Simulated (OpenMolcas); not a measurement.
# Pt²⁺ among point charges: CASSCF and CASPT2 levels and susceptibility, part 2 of 2

Aim: the splitting of the states of Pt²⁺ in the field of 4 point charges, its lowest levels with spin-orbit coupling and its magnetic susceptibility.

OpenMolcas 26.06; ANO-RCC-VDZP, DKH2, active space 8 electrons in 5 orbitals (5d), orbitals: per spin and parity. Surroundings: 4 point charges of -2 e arranged as a tetrahedron (Td), 1.71 Å from the ion.

### Step 6. CASPT2: IPEA 0.25, imaginary shift 0.1 (closed shells correlated: 4f 5s 5p)

The input, a.inp:

```
>>> COPY JOB001 $Project.JobIph
&CASPT2
Multistate=10 1 2 3 4 5 6 7 8 9 10
NoMult
Frozen=23
IPEA=0.25
Imaginary=0.1
MaxIter=60
WThr=0.0 0.3 0.05
PrWF=0.5
NoMix
>>> COPY JOB002 $Project.JobIph
&CASPT2
Multistate=15 1 2 3 4 5 6 7 8 9 10 11 12 13 14 15
NoMult
Frozen=23
IPEA=0.25
Imaginary=0.1
MaxIter=60
WThr=0.0 0.3 0.05
PrWF=0.5
NoMix
```

Log:

```text
Orbital specifications:
      -----------------------

      Symmetry species                           1
                                                 a
      Frozen orbitals                           23
      Inactive orbitals                         11
      Active orbitals                            5
      Secondary orbitals                        20
      Deleted orbitals                           0
      Number of basis functions                 59
Type of calculation                        SS-CASPT2
      Fock operator                              state-specific
      IPEA shift                                 0.25
      Real shift                                 0.00
      Imaginary shift                            0.10
      The input orbitals will be transformed to quasi-canonical
Reference energy:      -18400.2155858043
      E2 (Non-variational):      -0.3807767132
      Shift correction:          -0.0002793207
      E2 (Variational):          -0.3810560339
      Total energy:          -18400.5966418382
      Residual norm:              0.0000000175
      Reference weight:           0.91863
      Contributions to the CASPT2 correlation energy
      Active & Virtual Only:         -0.1663321480
      One Inactive Excited:          -0.1299333154
      Two Inactive Excited:          -0.0845112498
Reference energy:      -18400.2155858043
      E2 (Non-variational):      -0.3807437885
      Shift correction:          -0.0002792511
      E2 (Variational):          -0.3810230396
      Total energy:          -18400.5966088439
      Residual norm:              0.0000003744
      Reference weight:           0.91869
      Contributions to the CASPT2 correlation energy
      Active & Virtual Only:         -0.1662907354
      One Inactive Excited:          -0.1299436257
      Two Inactive Excited:          -0.0845094274
::    CASPT2 Root  1     Total energy: -18400.59664184
::    CASPT2 Root  2     Total energy: -18400.59660884
::    CASPT2 Root  3     Total energy: -18400.59762812
::    CASPT2 Root  4     Total energy: -18400.58363856
::    CASPT2 Root  5     Total energy: -18400.58334962
::    CASPT2 Root  6     Total energy: -18400.58273436
::    CASPT2 Root  7     Total energy: -18400.56269107
::    CASPT2 Root  8     Total energy: -18400.54320277
::    CASPT2 Root  9     Total energy: -18400.54316253
::    CASPT2 Root 10     Total energy: -18400.54305817
Orbital specifications:
      -----------------------

      Symmetry species                           1
                                                 a
      Frozen orbitals                           23
      Inactive orbitals                         11
      Active orbitals                            5
      Secondary orbitals                        20
      Deleted orbitals                           0
      Number of basis functions                 59
Type of calculation                        SS-CASPT2
      Fock operator                              state-specific
      IPEA shift                                 0.25
      Real shift                                 0.00
      Imaginary shift                            0.10
      The input orbitals will be transformed to quasi-canonical
Reference energy:      -18400.1692691645
      E2 (Non-variational):      -0.3898110865
      Shift correction:          -0.0004170368
      E2 (Variational):          -0.3902281233
      Total energy:          -18400.5594972878
      Residual norm:              0.0000004049
      Reference weight:           0.91257
      Contributions to the CASPT2 correlation energy
      Active & Virtual Only:         -0.1729872696
      One Inactive Excited:          -0.1301105641
      Two Inactive Excited:          -0.0867132528
Reference energy:      -18400.1692691643
      E2 (Non-variational):      -0.3895781458
      Shift correction:          -0.0003859091
      E2 (Variational):          -0.3899640549
      Total energy:          -18400.5592332191
      Residual norm:              0.0000004279
      Reference weight:           0.91307
      Contributions to the CASPT2 correlation energy
      Active & Virtual Only:         -0.1728176972
      One Inactive Excited:          -0.1300518570
      Two Inactive Excited:          -0.0867085916
::    CASPT2 Root  1     Total energy: -18400.55949729
::    CASPT2 Root  2     Total energy: -18400.55923322
::    CASPT2 Root  3     Total energy: -18400.55454121
::    CASPT2 Root  4     Total energy: -18400.55461196
::    CASPT2 Root  5     Total energy: -18400.55461608
::    CASPT2 Root  6     Total energy: -18400.52734260
::    CASPT2 Root  7     Total energy: -18400.52734510
::    CASPT2 Root  8     Total energy: -18400.52674118
::    CASPT2 Root  9     Total energy: -18400.51888749
::    CASPT2 Root 10     Total energy: -18400.51901499
::    CASPT2 Root 11     Total energy: -18400.51896800
::    CASPT2 Root 12     Total energy: -18400.52064336
::    CASPT2 Root 13     Total energy: -18400.50896897
::    CASPT2 Root 14     Total energy: -18400.50897218
::    CASPT2 Root 15     Total energy: -18400.42827404
```

Time for this run: 5.1 s (1 thread of Arm Neoverse V2, shared host).

SS-CASPT2: lowest energy less the reference's lowest, -0.3814 hartree; reference weights 0.904 to 0.919.

Spin-free states, with their symmetry labels:

| state | degeneracy | E (cm-1) | free-ion L (%) |
| --- | --- | --- | --- |
| 3T1 | 3 | 0 | F (99) |
| 3T2 | 3 | 3011 | F (100) |
| 3A2 | 1 | 7521 | F (100) |
| 1E | 2 | 8251 | D (71) |
| 1T2 | 3 | 9299 | D (90) |
| 3T1 | 3 | 11812 | P (99) |
| 1T2 | 3 | 15323 | G (90) |
| 1A1 | 1 | 16749 | G (96) |
| 1T1 | 3 | 17120 | G (100) |
| 1E | 2 | 19311 | G (71) |
| 1A1 | 1 | 37022 | S (96) |

With spin-orbit coupling:

| E (cm-1) | Degeneracy | Label | 2S+1 |
| --- | --- | --- | --- |
| 0 | 1 | A1 | 3 |
| 600 | 3 | T1 | 3 |
| 1080 | 2 | E | 3 |
| 2740 | 3 | T2 | 3 |
| 6670 | 3 | T2 | 3 |
| 7920 | 2 | E | 1 |
| 10790 | 3 | T1 | 3 |
| 11300 | 1 | A2 | 3 |
| 12310 | 3 | T2 | 3 |
| 14940 | 2 | E | 3 |
| 17820 | 1 | A1 | 3 |
| 17890 | 3 | T2 | 3 |
| 20240 | 3 | T1 | 3 |
| 21350 | 2 | E | 1 |
| 21820 | 3 | T2 | 1 |
| 24170 | 1 | A1 | 1 |
| 24270 | 3 | T1 | 1 |
| 26070 | 3 | T2 | 1 |
| 29340 | 2 | E | 1 |
| 47540 | 1 | A1 | 1 |

Powder χT (cm³ K/mol): 0.02 at 2 K, 0.04 at 5 K, 0.08 at 10 K, 0.17 at 20 K, 0.42 at 50 K, 0.83 at 100 K, 1.24 at 150 K, 1.62 at 200 K, 1.94 at 250 K, 2.21 at 300 K.

A ligand-field fit to the states below 45000 cm-1 gives 10Dq = -4571 cm-1, B = 632 cm-1 and C = 2845 cm-1 (C/B = 4.50), with a deviation of 443 cm-1.

### Step 7. The methods side by side

A. CASSCF
B. SS-CASPT2, IPEA 0.25, imaginary shift 0.1 (closed shells correlated: 4f 5s 5p)

| method | ground state | first state of that spin (cm-1) | first gap with spin-orbit (cm-1) | χT at 300 K |
| --- | --- | --- | --- | --- |
| A | 3T1 | 3T2 4096 | 814.0 | 1.76 |
| B | 3T1 | 3T2 3011 | 602.8 | 2.21 |

### Step 8. Summary of results

The summary covers parts 1 to 2.

| quantity | value |
| --- | --- |
| method | SS-CASPT2, IPEA 0.25, imaginary shift 0.1 (closed shells correlated: 4f 5s 5p) |
| spin-free ground state | 3T1, 3-fold in its orbital part |
| first state of the same spin within the active space | 3T2 at 3010 cm⁻¹ |
| lowest level | 1-fold A1 |
| next level | 602.8 cm⁻¹ |
| χT at 300 K | 2.21 cm³ K/mol |
| effective moment at 300 K | 4.20 μB |

Cost by method:

| method | time of its own steps | time with the reference |
| --- | --- | --- |
| A. CASSCF | 5.3 s | 5.3 s |
| B. SS-CASPT2, IPEA 0.25, imaginary shift 0.1, +4f 5s 5p | 5.1 s | 10 s |

Times are of one thread on a shared host.

In words: The spin-free ground state (3T1) comes to 99 % from free-ion F terms and keeps the highest spin of the shell. χT at 300 K is 2.21, against 1.00 cm³ K/mol for the spin alone, so orbital moment adds to it. A ligand-field fit to the states below 45000 cm-1 gives 10Dq = -4571 cm-1, B = 632 cm-1 and C = 2845 cm-1 (C/B = 4.50), with a deviation of 443 cm-1. CASPT2 does not keep the components of a term degenerate, and the means are used. The field of point charges can differ much from that of real complexes. This is an electrostatic model: the charges have no orbitals.
